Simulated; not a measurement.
# BH18N3Si6: one molecule under many settings

How do the results and run time of BH18N3Si6 respond when the settings are drawn wide?

Computed with an electronic-structure code, Gaussian basis. Level: the settings change from run to run.

**1. The relaxed structure**

An earlier PBE0-D4 in a triple-zeta def2 set relaxation fixed the geometry.

SMILES `[SiH3]N([SiH3])B(N([SiH3])[SiH3])N([SiH3])[SiH3]`, 28 atoms, charge 0, spin multiplicity 1.

Atoms are counted from 1 here; the program's logs count them from 0.

Bond lengths: Si1–N2 1.743 Å, Si1–H11 1.483 Å, Si1–H12 1.485 Å, Si1–H13 1.488 Å, N2–Si3 1.744 Å, N2–B4 1.449 Å, Si3–H14 1.487 Å, Si3–H15 1.484 Å, Si3–H16 1.487 Å, B4–N5 1.449 Å, B4–N8 1.449 Å, N5–Si6 1.744 Å, N5–Si7 1.743 Å, Si6–H17 1.484 Å, Si6–H18 1.487 Å, Si6–H19 1.487 Å, Si7–H20 1.483 Å, Si7–H21 1.485 Å and more. Angles: N2–Si1–H11 108.9°, N2–Si1–H12 112.3°, N2–Si1–H13 108.5°, H11–Si1–H12 110.2°, H11–Si1–H13 109.3°, H12–Si1–H13 107.7°, Si1–N2–Si3 117.9°, Si1–N2–B4 124.1°, Si3–N2–B4 117.6°, N2–Si3–H14 106.9°, N2–Si3–H15 110.0°, N2–Si3–H16 113.0°, H14–Si3–H15 109.9°, H14–Si3–H16 108.2°, H15–Si3–H16 108.8°, N2–B4–N5 120.0°, N2–B4–N8 119.9°, N5–B4–N8 120.0° and more.

**2. PBE0-DH/def2-TZVPD**

Set apart from the defaults: atoms shaken by 0.15 Å, finite nuclei, relativity set to scalar.

Contents of in.yaml:

```yaml
crystal:
  periodic: [false, false, false]
  atoms:
    - {symbol: Si, position_ang: [-1.021246, -1.859659, -1.915941]}
    - {symbol: N, position_ang: [-0.503640, -1.375207, -0.497556]}
    - {symbol: Si, position_ang: [-0.537792, -2.321757, 0.878202]}
    - {symbol: B, position_ang: [0.034970, -0.221969, -0.276863]}
    - {symbol: N, position_ang: [-0.992359, 1.227839, -0.446445]}
    - {symbol: Si, position_ang: [-2.187462, 0.967384, -0.383213]}
    - {symbol: Si, position_ang: [-0.011092, 2.493183, -1.279546]}
    - {symbol: N, position_ang: [0.708866, 0.119176, 0.863950]}
    - {symbol: Si, position_ang: [1.339334, 1.257191, 2.034741]}
    - {symbol: Si, position_ang: [2.372739, -0.855438, 0.769545]}
    - {symbol: H, position_ang: [-0.802426, -0.906581, -2.896806]}
    - {symbol: H, position_ang: [-2.560758, -2.443248, -1.820525]}
    - {symbol: H, position_ang: [-0.367936, -2.944747, -2.188728]}
    - {symbol: H, position_ang: [-1.275003, -3.737034, 0.414742]}
    - {symbol: H, position_ang: [-0.383847, -1.824779, 2.315598]}
    - {symbol: H, position_ang: [0.902097, -3.063175, 1.197558]}
    - {symbol: H, position_ang: [-2.999694, 0.494130, 0.886692]}
    - {symbol: H, position_ang: [-3.175193, 0.495137, -1.443372]}
    - {symbol: H, position_ang: [-3.281814, 2.491923, -0.573487]}
    - {symbol: H, position_ang: [1.269717, 2.388947, -1.085245]}
    - {symbol: H, position_ang: [-0.350185, 3.813741, -0.452139]}
    - {symbol: H, position_ang: [-0.569500, 2.872081, -2.609891]}
    - {symbol: H, position_ang: [0.143956, 1.551963, 2.815006]}
    - {symbol: H, position_ang: [1.510741, 2.657308, 1.612494]}
    - {symbol: H, position_ang: [2.255713, 1.080580, 2.958555]}
    - {symbol: H, position_ang: [3.117263, -1.602917, 1.720833]}
    - {symbol: H, position_ang: [3.693558, 0.279687, 0.349681]}
    - {symbol: H, position_ang: [2.480695, -1.733873, -0.963439]}
basis:
  gaussian: {orbitals: def2-TZVPD, nuclear_model: gaussian}
hamiltonian: {xc: {name: PBE0-DH}, pseudopotentials: {relativity: scalar}}
output: {forces: true}
```

Command:

```bash
$ dft run in.yaml --threads 5 --pin off --events-out ev --progress --plain --max-ram 66560MiB --backend cuda --devices 0, --max-vram 37GiB
```

Standard output, shortened:

```text
Functional definition: PBE0-DH
  name "PBE0-DH"
  cite "Brémond & Adamo, J. Chem. Phys. 135, 024106 (2011) doi:10.1063/1.3604569"
  cite "Perdew, Burke & Ernzerhof, Phys. Rev. Lett. 77, 3865 (1996) doi:10.1103/PhysRevLett.77.3865"
[...]
3876 factors; integrals over basis functions are off by at most 1.1e-3 eV
[...]
mean field -52751.06432271 eV, -1938.5658579039 hartree, gradient 4.7e-6 eV, S^2 0.000000; 0 other end points of the search recorded, 0 dependent functions left out
34 core orbitals not correlated: weight in the atoms' cores, before any rotation towards them, 0.999 or more for the frozen orbitals, at most 0.000 for the correlated occupied ones
reference -52751.06436632 eV, -1938.5658595067 hartree; 30, 30 occupied and 504, 504 virtual orbitals, 3876 factors
second order -50.78366195 eV of doubles, -0.00000000 eV of singles
[...]
Total energy: -52757.41232407 eV, -1938.7991426510 hartree
Relativity: scalar
Atom 0 at    -1.021246    -1.859659    -1.915941 Å, force    -7.103375    -1.159381    -2.962507 eV/Å
Atom 1 at    -0.503640    -1.375207    -0.497556 Å, force    -0.339629    -1.760080     2.053590 eV/Å
Atom 2 at    -0.537792    -2.321757     0.878202 Å, force     1.976041    -5.306182     2.542976 eV/Å
Atom 3 at     0.034970    -0.221969    -0.276863 Å, force    -1.421413     8.174401     2.571836 eV/Å
Atom 4 at    -0.992359     1.227839    -0.446445 Å, force    52.263836     8.922233    -5.492773 eV/Å
[...]
Atom 12 at    -0.367936    -2.944747    -2.188728 Å, force     2.788894    -4.230803    -1.373678 eV/Å
Atom 13 at    -1.275003    -3.737034     0.414742 Å, force     0.453099     2.282603     0.914971 eV/Å
Atom 14 at    -0.383847    -1.824779     2.315598 Å, force    -1.467830     0.272586    -0.990556 eV/Å
Atom 15 at     0.902097    -3.063175     1.197558 Å, force    -1.059069     0.971479    -1.007590 eV/Å
Atom 16 at    -2.999694     0.494130     0.886692 Å, force     1.260660    -0.142867    -0.646854 eV/Å
Atom 17 at    -3.175193     0.495137    -1.443372 Å, force     1.025947    -0.867851    -0.147434 eV/Å
Atom 18 at    -3.281814     2.491923    -0.573487 Å, force     1.745329    -1.539732     0.481407 eV/Å
Atom 19 at     1.269717     2.388947    -1.085245 Å, force     4.870161    -1.053011     0.180046 eV/Å
Atom 20 at    -0.350185     3.813741    -0.452139 Å, force     0.342855    -1.303888    -0.787435 eV/Å
Atom 21 at    -0.569500     2.872081    -2.609891 Å, force     0.426950    -0.692809     0.005209 eV/Å
Atom 22 at     0.143956     1.551963     2.815006 Å, force    -0.479377    -0.316231     0.543291 eV/Å
Atom 23 at     1.510741     2.657308     1.612494 Å, force     0.548892    -0.092972    -0.818868 eV/Å
Atom 24 at     2.255713     1.080580     2.958555 Å, force     3.523030    -1.831797     2.466039 eV/Å
Atom 25 at     3.117263    -1.602917     1.720833 Å, force    -0.267840    -0.717307     1.222502 eV/Å
Atom 26 at     3.693558     0.279687     0.349681 Å, force    -2.477726    -1.262732     0.878090 eV/Å
Atom 27 at     2.480695    -1.733873    -0.963439 Å, force    -0.503540     1.390252     3.053159 eV/Å
Dipole moment:     1.280163    -0.714843     0.146594 e Å
```

Wall time 38 s (1 × H100 (card shared with other runs) with 5 threads of AMD EPYC 7R13, shared host); peak host memory 6.5 GiB.

Largest force 54.958 eV/Å, dipole 7.08 D.

**3. RPBE/pcseg-2**

Options: atoms shaken by 0.15 Å, the search for lower states set to light.

Contents of in.yaml:

```yaml
crystal:
  periodic: [false, false, false]
  atoms:
    - {symbol: Si, position_ang: [-1.125749, -1.994172, -1.898662]}
    - {symbol: N, position_ang: [-0.458141, -1.423338, -0.313475]}
    - {symbol: Si, position_ang: [-0.193264, -2.213190, 0.811878]}
    - {symbol: B, position_ang: [-0.097358, 0.296138, 0.127819]}
    - {symbol: N, position_ang: [-0.796395, 1.085091, -0.571447]}
    - {symbol: Si, position_ang: [-2.652954, 1.322281, -0.288390]}
    - {symbol: Si, position_ang: [0.119401, 2.692989, -1.144587]}
    - {symbol: N, position_ang: [1.202973, 0.458920, 0.657385]}
    - {symbol: Si, position_ang: [1.248499, 1.640336, 2.008208]}
    - {symbol: Si, position_ang: [2.265230, -0.750708, 0.695878]}
    - {symbol: H, position_ang: [-0.773897, -1.051077, -2.967070]}
    - {symbol: H, position_ang: [-2.722451, -2.271029, -1.768086]}
    - {symbol: H, position_ang: [-0.308313, -3.147782, -2.354379]}
    - {symbol: H, position_ang: [-1.260878, -3.504949, 0.802904]}
    - {symbol: H, position_ang: [-0.763867, -1.772737, 2.236948]}
    - {symbol: H, position_ang: [1.309519, -2.807601, 0.905387]}
    - {symbol: H, position_ang: [-3.110662, 0.615717, 0.857519]}
    - {symbol: H, position_ang: [-2.974368, 0.141876, -1.406745]}
    - {symbol: H, position_ang: [-3.140636, 2.574117, -0.465659]}
    - {symbol: H, position_ang: [1.275251, 2.378426, -1.423396]}
    - {symbol: H, position_ang: [-0.205192, 3.802254, -0.760721]}
    - {symbol: H, position_ang: [-0.808120, 2.799748, -2.663872]}
    - {symbol: H, position_ang: [0.047598, 1.481812, 2.938880]}
    - {symbol: H, position_ang: [1.296701, 2.768651, 1.496599]}
    - {symbol: H, position_ang: [2.268753, 1.339123, 2.748165]}
    - {symbol: H, position_ang: [3.248150, -1.291118, 1.710168]}
    - {symbol: H, position_ang: [3.571320, 0.596059, 0.345404]}
    - {symbol: H, position_ang: [2.290473, -1.748435, -0.542800]}
basis:
  gaussian: {orbitals: pcseg-2}
hamiltonian: {xc: {name: RPBE}}
scf: {lower_state_search: light}
output: {forces: true}
```

Launched as before.

Standard output, shortened:

```text
Functional definition: RPBE
  name "RPBE"
  cite "Hammer, Hansen & Nørskov, Phys. Rev. B 59, 7413 (1999) doi:10.1103/PhysRevB.59.7413"
  cite "Perdew, Burke & Ernzerhof, Phys. Rev. Lett. 77, 3865 (1996) doi:10.1103/PhysRevLett.77.3865"
[...]
3118 factors; their error is unknown
[...]
mean field -52697.52794625 eV, -1936.5984323572 hartree, gradient 2.6e-5 eV, S^2 0.000000; 0 other end points of the search recorded, 0 dependent functions left out
[...]
reference -52697.52804314 eV, -1936.5984359178 hartree; 64, 64 occupied and 512, 512 virtual orbitals, 3118 factors
Total energy: -52697.52804314 eV, -1936.5984359178 hartree
Atom 0 at    -1.125749    -1.994172    -1.898662 Å, force    -0.728595     0.348696     1.083132 eV/Å
Atom 1 at    -0.458141    -1.423338    -0.313475 Å, force    -3.543432    12.607780   -15.160129 eV/Å
[...]
Atom 18 at    -3.140636     2.574117    -0.465659 Å, force    -0.877496     2.934032    -0.446951 eV/Å
Atom 19 at     1.275251     2.378426    -1.423396 Å, force     7.785551    -1.876531    -1.535131 eV/Å
Atom 20 at    -0.205192     3.802254    -0.760721 Å, force    -2.035538     7.931124     3.706988 eV/Å
Atom 21 at    -0.808120     2.799748    -2.663872 Å, force     1.446055    -0.101287     1.867360 eV/Å
Atom 22 at     0.047598     1.481812     2.938880 Å, force     0.145299     0.130469    -0.504100 eV/Å
Atom 23 at     1.296701     2.768651     1.496599 Å, force     0.237276     7.224747    -3.102433 eV/Å
Atom 24 at     2.268753     1.339123     2.748165 Å, force     4.290266    -1.069230     2.925733 eV/Å
Atom 25 at     3.248150    -1.291118     1.710168 Å, force    -1.046475    -0.049966     0.510012 eV/Å
Atom 26 at     3.571320     0.596059     0.345404 Å, force    -0.997338    -1.671704     0.165079 eV/Å
Atom 27 at     2.290473    -1.748435    -0.542800 Å, force     0.084865     1.352343     0.892253 eV/Å
Dipole moment:    -0.534517     1.065455     0.193158 e Å
```

Wall time 15 s (1 × H100 (card shared with other runs) with 5 threads of AMD EPYC 7R13, shared host); peak host memory 1.1 GiB.

Largest force 21.492 eV/Å, dipole 5.80 D.

**4. r2SCANh/aug-cc-pVDZ**

Set apart from the defaults: atoms shaken by 0.08 Å, finite nuclei, D4 dispersion, high accuracy.

Contents of in.yaml:

```yaml
crystal:
  periodic: [false, false, false]
  atoms:
    - {symbol: Si, position_ang: [-1.122886, -1.903064, -1.666888]}
    - {symbol: N, position_ang: [-0.341802, -1.326995, -0.168811]}
    - {symbol: Si, position_ang: [-0.441638, -2.463305, 0.804291]}
    - {symbol: B, position_ang: [0.022713, 0.087959, -0.117013]}
    - {symbol: N, position_ang: [-0.753132, 1.170832, -0.439468]}
    - {symbol: Si, position_ang: [-2.489489, 0.949991, -0.386195]}
    - {symbol: Si, position_ang: [-0.092333, 2.655878, -1.226396]}
    - {symbol: N, position_ang: [1.234093, 0.250965, 0.909266]}
    - {symbol: Si, position_ang: [1.107974, 1.538476, 2.029840]}
    - {symbol: Si, position_ang: [2.587598, -0.646936, 0.480183]}
    - {symbol: H, position_ang: [-0.882090, -0.686593, -2.712215]}
    - {symbol: H, position_ang: [-2.442235, -2.393123, -1.802056]}
    - {symbol: H, position_ang: [-0.257451, -2.996759, -2.219724]}
    - {symbol: H, position_ang: [-1.347696, -3.624371, 0.544222]}
    - {symbol: H, position_ang: [-0.874971, -1.942689, 2.124455]}
    - {symbol: H, position_ang: [0.983284, -3.026872, 1.122892]}
    - {symbol: H, position_ang: [-3.161503, 0.500655, 0.833077]}
    - {symbol: H, position_ang: [-3.084575, 0.242395, -1.475678]}
    - {symbol: H, position_ang: [-3.078471, 2.401543, -0.539041]}
    - {symbol: H, position_ang: [1.574774, 2.353575, -1.353761]}
    - {symbol: H, position_ang: [-0.327844, 3.739649, -0.351509]}
    - {symbol: H, position_ang: [-0.577421, 2.767644, -2.663944]}
    - {symbol: H, position_ang: [0.018410, 1.430770, 2.892875]}
    - {symbol: H, position_ang: [1.363681, 2.864165, 1.304511]}
    - {symbol: H, position_ang: [2.401100, 1.110349, 2.818400]}
    - {symbol: H, position_ang: [2.997538, -1.546352, 1.604083]}
    - {symbol: H, position_ang: [3.827459, 0.250358, 0.270068]}
    - {symbol: H, position_ang: [2.501775, -1.611535, -0.732997]}
basis:
  gaussian: {orbitals: aug-cc-pVDZ, nuclear_model: gaussian}
hamiltonian: {xc: {name: r2SCANh}, dispersion: d4}
accuracy: high
```

The command is unchanged.

Standard output, shortened:

```text
Functional definition: r2SCANh
  name "r2SCANh"
  cite "Bursch, Neugebauer, Ehlert & Grimme, J. Chem. Phys. 156, 134105 (2022) doi:10.1063/5.0086040"
  cite "Furness, Kaplan, Ning, Perdew & Sun, J. Phys. Chem. Lett. 11, 8208 (2020) doi:10.1021/acs.jpclett.0c02405"
  cite "Furness, Kaplan, Ning, Perdew & Sun, J. Phys. Chem. Lett. 11, 9248 (2020) doi:10.1021/acs.jpclett.0c03077"
  parent r2scan
[...]
8330 factors; integrals over basis functions are off by at most 8.9e-9 eV
[...]
mean field -52698.55741677 eV, -1936.6362647012 hartree, gradient 6.1e-8 eV, S^2 0.000000; 0 other end points of the search recorded, 0 dependent functions left out
reference -52698.55742305 eV, -1936.6362649319 hartree; 64, 64 occupied and 352, 352 virtual orbitals, 8330 factors
Total energy: -52698.92567255 eV, -1936.6497978513 hartree
```

Wall time 30 s (1 × H100 (card shared with other runs) with 5 threads of AMD EPYC 7R13, shared host); peak host memory 2.2 GiB.

**5. B3LYP/def2-TZVPP**

Set apart from the defaults: atoms shaken by 0.15 Å, high accuracy.

Contents of in.yaml:

```yaml
crystal:
  periodic: [false, false, false]
  atoms:
    - {symbol: Si, position_ang: [-1.052699, -1.864956, -1.994418]}
    - {symbol: N, position_ang: [-0.481504, -1.484934, -0.236309]}
    - {symbol: Si, position_ang: [-0.087779, -2.486383, 0.939839]}
    - {symbol: B, position_ang: [0.087788, -0.176107, 0.086994]}
    - {symbol: N, position_ang: [-0.847049, 0.774574, -0.506516]}
    - {symbol: Si, position_ang: [-2.599801, 1.137261, -0.428885]}
    - {symbol: Si, position_ang: [-0.192183, 2.598431, -1.124618]}
    - {symbol: N, position_ang: [0.926442, 0.072225, 0.768433]}
    - {symbol: Si, position_ang: [1.100382, 1.194874, 1.962779]}
    - {symbol: Si, position_ang: [2.427734, -0.495941, 0.608035]}
    - {symbol: H, position_ang: [-0.556187, -0.809265, -2.902161]}
    - {symbol: H, position_ang: [-2.391633, -2.337339, -1.780061]}
    - {symbol: H, position_ang: [-0.282904, -2.923632, -2.474985]}
    - {symbol: H, position_ang: [-1.173598, -3.831021, 0.453869]}
    - {symbol: H, position_ang: [-0.573258, -2.065119, 2.279088]}
    - {symbol: H, position_ang: [1.179104, -2.832819, 1.204668]}
    - {symbol: H, position_ang: [-2.942665, 0.490654, 0.961765]}
    - {symbol: H, position_ang: [-2.809959, 0.421997, -1.537756]}
    - {symbol: H, position_ang: [-2.760229, 2.444187, -0.773814]}
    - {symbol: H, position_ang: [1.517291, 2.591698, -1.086193]}
    - {symbol: H, position_ang: [-0.309703, 3.862109, -0.238362]}
    - {symbol: H, position_ang: [-0.731392, 2.769500, -2.261708]}
    - {symbol: H, position_ang: [-0.199451, 1.469747, 2.618586]}
    - {symbol: H, position_ang: [1.088973, 2.554102, 1.291238]}
    - {symbol: H, position_ang: [2.380843, 1.459564, 2.866322]}
    - {symbol: H, position_ang: [3.286544, -1.670111, 1.598738]}
    - {symbol: H, position_ang: [3.353771, 0.246934, 0.259144]}
    - {symbol: H, position_ang: [2.603628, -1.696379, -0.769650]}
basis:
  gaussian: {orbitals: def2-TZVPP}
hamiltonian: {xc: {name: B3LYP}}
accuracy: high
output: {forces: true}
```

Same command.

Standard output, shortened:

```text
Functional definition: B3LYP
  name "B3LYP"
  cite "Stephens, Devlin, Chabalowski & Frisch, J. Phys. Chem. 98, 11623 (1994) doi:10.1021/j100096a001"
  cite "Becke, Phys. Rev. A 38, 3098 (1988) doi:10.1103/PhysRevA.38.3098"
  cite "Lee, Yang & Parr, Phys. Rev. B 37, 785 (1988) doi:10.1103/PhysRevB.37.785"
  cite "Vosko, Wilk & Nusair, Can. J. Phys. 58, 1200 (1980) doi:10.1139/p80-159"
[...]
11401 factors; integrals over basis functions are off by at most 1.6e-7 eV
[...]
mean field -52705.65419688 eV, -1936.8970665597 hartree, gradient 4.0e-8 eV, S^2 0.000000; 0 other end points of the search recorded, 0 dependent functions left out
[...]
reference -52705.65426880 eV, -1936.8970692030 hartree; 64, 64 occupied and 564, 564 virtual orbitals, 11401 factors
Total energy: -52705.65426880 eV, -1936.8970692030 hartree
[...]
Atom 18 at    -2.760229     2.444187    -0.773814 Å, force    -0.742829     2.804830    -0.061440 eV/Å
Atom 19 at     1.517291     2.591698    -1.086193 Å, force    -2.394576    -0.287486    -0.561348 eV/Å
Atom 20 at    -0.309703     3.862109    -0.238362 Å, force    -0.532590    -0.944809    -0.472612 eV/Å
Atom 21 at    -0.731392     2.769500    -2.261708 Å, force    -2.428575     0.843858    -5.427512 eV/Å
Atom 22 at    -0.199451     1.469747     2.618586 Å, force     0.175504    -0.859120     0.580417 eV/Å
Atom 23 at     1.088973     2.554102     1.291238 Å, force     0.436368    -0.488316     0.082810 eV/Å
Atom 24 at     2.380843     1.459564     2.866322 Å, force    -1.112811    -1.355264    -0.894155 eV/Å
Atom 25 at     3.286544    -1.670111     1.598738 Å, force    -1.743166     2.144546    -0.732584 eV/Å
Atom 26 at     3.353771     0.246934     0.259144 Å, force     5.046193     5.402480    -1.717551 eV/Å
Atom 27 at     2.603628    -1.696379    -0.769650 Å, force    -0.716720     2.066849     1.898126 eV/Å
Dipole moment:    -0.155902     0.677393     0.024506 e Å
```

It took 44 s on 1 × H100 (card shared with other runs) with 5 threads of AMD EPYC 7R13, shared host; peak host memory 3.2 GiB.

Largest force 30.578 eV/Å, dipole 3.34 D.

**6. r2SCAN50/STO-3G**

Set apart from the defaults: relativity set to none.

Contents of in.yaml:

```yaml
crystal:
  periodic: [false, false, false]
  atoms:
    - {symbol: Si, position_ang: [-1.060403, -1.851939, -1.852751]}
    - {symbol: N, position_ang: [-0.498397, -1.331429, -0.287009]}
    - {symbol: Si, position_ang: [-0.345974, -2.534371, 0.966551]}
    - {symbol: B, position_ang: [0.000403, -0.000531, -0.005096]}
    - {symbol: N, position_ang: [-0.747354, 1.160529, -0.443566]}
    - {symbol: Si, position_ang: [-2.488336, 1.066008, -0.401932]}
    - {symbol: Si, position_ang: [-0.024604, 2.563846, -1.183114]}
    - {symbol: N, position_ang: [1.194460, 0.168954, 0.798449]}
    - {symbol: Si, position_ang: [1.205763, 1.461736, 1.968902]}
    - {symbol: Si, position_ang: [2.677696, -0.708621, 0.537426]}
    - {symbol: H, position_ang: [-0.874548, -0.744804, -2.822263]}
    - {symbol: H, position_ang: [-2.483268, -2.277381, -1.827468]}
    - {symbol: H, position_ang: [-0.245911, -3.021773, -2.280780]}
    - {symbol: H, position_ang: [-1.228536, -3.668916, 0.585130]}
    - {symbol: H, position_ang: [-0.782803, -1.969512, 2.267277]}
    - {symbol: H, position_ang: [1.040387, -3.051484, 1.111364]}
    - {symbol: H, position_ang: [-2.934192, 0.490933, 0.891230]}
    - {symbol: H, position_ang: [-3.053421, 0.249445, -1.508414]}
    - {symbol: H, position_ang: [-2.999108, 2.455732, -0.541272]}
    - {symbol: H, position_ang: [1.431951, 2.329484, -1.337178]}
    - {symbol: H, position_ang: [-0.264259, 3.800834, -0.396642]}
    - {symbol: H, position_ang: [-0.635972, 2.756220, -2.526380]}
    - {symbol: H, position_ang: [-0.064621, 1.462295, 2.735672]}
    - {symbol: H, position_ang: [1.393192, 2.802235, 1.353818]}
    - {symbol: H, position_ang: [2.349681, 1.205286, 2.883914]}
    - {symbol: H, position_ang: [3.065755, -1.521941, 1.718121]}
    - {symbol: H, position_ang: [3.768264, 0.272439, 0.285720]}
    - {symbol: H, position_ang: [2.517556, -1.578674, -0.653210]}
basis:
  gaussian: {orbitals: STO-3G}
hamiltonian: {xc: {name: r2SCAN50}, pseudopotentials: {relativity: none}}
output: {forces: true}
```

Command:

```bash
$ dft run in.yaml --threads 5 --pin off --events-out ev --progress --plain --max-ram 66560MiB --backend cpu
```

Standard output, shortened:

```text
Functional definition: r2SCAN50
  name "r2SCAN50"
  cite "Bursch, Neugebauer, Ehlert & Grimme, J. Chem. Phys. 156, 134105 (2022) doi:10.1063/5.0086040"
  cite "Furness, Kaplan, Ning, Perdew & Sun, J. Phys. Chem. Lett. 11, 8208 (2020) doi:10.1021/acs.jpclett.0c02405"
  cite "Furness, Kaplan, Ning, Perdew & Sun, J. Phys. Chem. Lett. 11, 9248 (2020) doi:10.1021/acs.jpclett.0c03077"
  parent r2scan
[...]
1128 factors; integrals over basis functions are off by at most 5.4e-5 eV
[...]
mean field -52090.90866528 eV, -1914.3055849630 hartree, gradient 1.3e-5 eV, S^2 0.000000; 0 other end points of the search recorded, 0 dependent functions left out
[...]
reference -52090.90867202 eV, -1914.3055852108 hartree; 64, 64 occupied and 28, 28 virtual orbitals, 1128 factors
Total energy: -52090.90867202 eV, -1914.3055852108 hartree
[...]
Atom 18 at    -2.999108     2.455732    -0.541272 Å, force     0.384138    -1.358503     0.162518 eV/Å
Atom 19 at     1.431951     2.329484    -1.337178 Å, force    -1.349929     0.301931     0.118765 eV/Å
Atom 20 at    -0.264259     3.800834    -0.396642 Å, force     0.211977    -1.104112    -0.720115 eV/Å
Atom 21 at    -0.635972     2.756220    -2.526380 Å, force     0.596861    -0.126648     1.243644 eV/Å
Atom 22 at    -0.064621     1.462295     2.735672 Å, force     1.171413     0.058504    -0.678941 eV/Å
Atom 23 at     1.393192     2.802235     1.353818 Å, force    -0.152692    -1.218600     0.643425 eV/Å
Atom 24 at     2.349681     1.205286     2.883914 Å, force    -1.128503     0.321970    -0.800676 eV/Å
Atom 25 at     3.065755    -1.521941     1.718121 Å, force    -0.333855     0.735831    -1.062760 eV/Å
Atom 26 at     3.768264     0.272439     0.285720 Å, force    -0.973844    -0.956125     0.236041 eV/Å
Atom 27 at     2.517556    -1.578674    -0.653210 Å, force     0.227487     0.775153     1.129373 eV/Å
Dipole moment:     0.012834     0.000256    -0.020823 e Å
```

It took 4.1 s on 5 threads of AMD EPYC 7R13, shared host; peak memory 0.41 GiB.

Largest force 1.421 eV/Å, dipole 0.12 D.

[end of part 1 of 2]
